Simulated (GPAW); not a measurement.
Runs of GPAW 26.7.0 on TiH2. It takes space group I4/mmm (No. 139, tetragonal). Conventional cell: a = 3.193 Å, b = 3.193 Å, c = 4.267 Å, α = 90.00°, β = 90.00°, γ = 90.00°. Ti (site symmetry 4/mmm) has 8 H at 1.92 Å as nearest neighbours. Around H (site symmetry -4m2) lie 4 Ti at 1.92 Å and 2 H at 2.13 Å. 

```tsv
task	level	potentials or basis	cell	k mesh	cutoff (eV)	smearing	convergence	supercell	supercell k mesh	displacement	relaxed first	gap on the mesh (eV)	pressure (GPa)
single point	PBE	GPAW PAW data sets (gpaw-data 1.2.1), pw	as given	12 × 12 × 12	600	gaussian 0.02 eV	-	-	-	-	-	none	-1.4
single point	LDA	the program's PAW data sets (release 1.2.1) made for this functional, pw	as given	12 × 12 × 12	600	gaussian 0.05 eV	-	-	-	-	-	none	-9.2
gruneisen	PBE+D3	GPAW PAW data sets (gpaw-data 1.2.1), pw	relaxed	10 × 10 × 10	510	fermi-dirac 0.05 eV	density=1e-06 eigenstates=1e-09	1 × 1 × 1	10 × 10 × 10	0.01	cell	none	0.0
density of states	LDA	the program's PAW data sets (release 1.2.1) made for this functional, pw	as given	12 × 12 × 12	600	gaussian 0.1 eV	-	-	-	-	-	none	(a)
relaxation of cell and atoms	BLYP+D3(BJ)	PAW data sets generated in the run's folder for this functional, pw	relaxed to 1 GPa	12 × 12 × 12	600	fermi-dirac 0.02 eV	density=1e-05 forces=0.0001	-	-	-	-	none	1.2
```

Alike in all rows: no spin polarisation.

Fill in the values left out.

(a) -9.1.

Caveats: pairwise dispersion overbinds metals, which lowers pressure and volume (some runs); the cutoff is short for stress and forces, so pressures can be off by a GPa or more (some runs); the density grid can change from cell to cell, which puts small steps into energies and stress (some runs); the real-space grid changes only in steps as the cell moves (some runs).

A gap of «none» marks a metal or a gap under the smearing width.

Run times: 5 timed runs behind this (inputs of 3 atoms) took 34 s to 11 min of wall time each (median 95 s), on one thread of Arm Neoverse V1 or Arm Neoverse V2. Among them: LDA single point, 34 s; PBE single point, 37 s; BLYP+D3(BJ) cell relaxation, 3.9 min. The times give a sense of scale, and aren't a controlled comparison. The hosts were shared with other jobs.
